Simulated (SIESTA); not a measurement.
CuSn (Sorosite) under changes of volume

One of the cells (19.719 Å³/atom); the others are scaled copies at fixed shape and fractional positions:

```
CELL_PARAMETERS angstrom
4.21775 0.00000 0.00000
-2.10887 3.65268 0.00000
0.00000 0.00000 5.11968
ATOMIC_POSITIONS crystal
Sn 0.66667 0.33333 0.75000
Sn 0.33333 0.66667 0.25000
Cu 0.00000 0.00000 0.50000
Cu 0.00000 0.00000 0.00000
```

| Property | Result |
| --- | --- |
| Program | SIESTA 5.4.2 |
| Functional | PBEsol |
| Potentials or basis | PseudoDojo 0.4 standard (PBEsol files) |
| Basis | DZP (energy shift 0.003 Ry; two zetas on semicore shells) |
| Grid cutoff | 800 Ry |
| Energy shift | 0.003 Ry |
| k mesh | 7 × 7 × 5 |
| Occupations | fermi-dirac, width 0.05 eV |
| Spin | no spin polarisation |

| volume (Å³/atom) | energy over the lowest point (meV/atom) | pressure (GPa) |
| --- | --- | --- |
| 18.172 | 0.93 | 1.4 |
| 18.559 | 0.00 | -0.6 |
| 18.945 | 3.63 | -2.3 |
| 19.719 | 22.71 | -5.3 |
| 20.105 | ? | ? |
| 20.492 | 53.94 | -7.5 |

What does the run at 20.105 Å³/atom give?

Energy over the lowest point 37.01 meV/atom; pressure -6.4 GPa.

Worked out: A Birch-Murnaghan fit of order 3 (a polynomial in V^(-2/3)) to the other rows has its minimum at 18.44 Å³/atom with B0 = V·E''(V) = 96 GPa and B' = 5.7 at fixed shape and positions, which overstates the stiffness. It gives 36.99 meV/atom at 20.105 Å³/atom, against the run's 37.01, and -dE/dV = -6.5 GPa, against -6.4.

Energies are extrapolated to zero smearing.

Caveats: short orbitals over semicore shells can move pressures by several GPa; the basis of atomic orbitals isn't converged, which shifts pressures, moduli and gaps.

Run times: 6 timed runs behind this (PBEsol single point; inputs of 4 atoms) took 92 to 99 s of wall time each (median 95 s), on one thread of Intel Xeon 6975P-C (Granite Rapids). Launch command of the longest: `siesta < CuSn.fdf > CuSn.out 2>&1`. The hosts were shared with other jobs, which can slow a run.
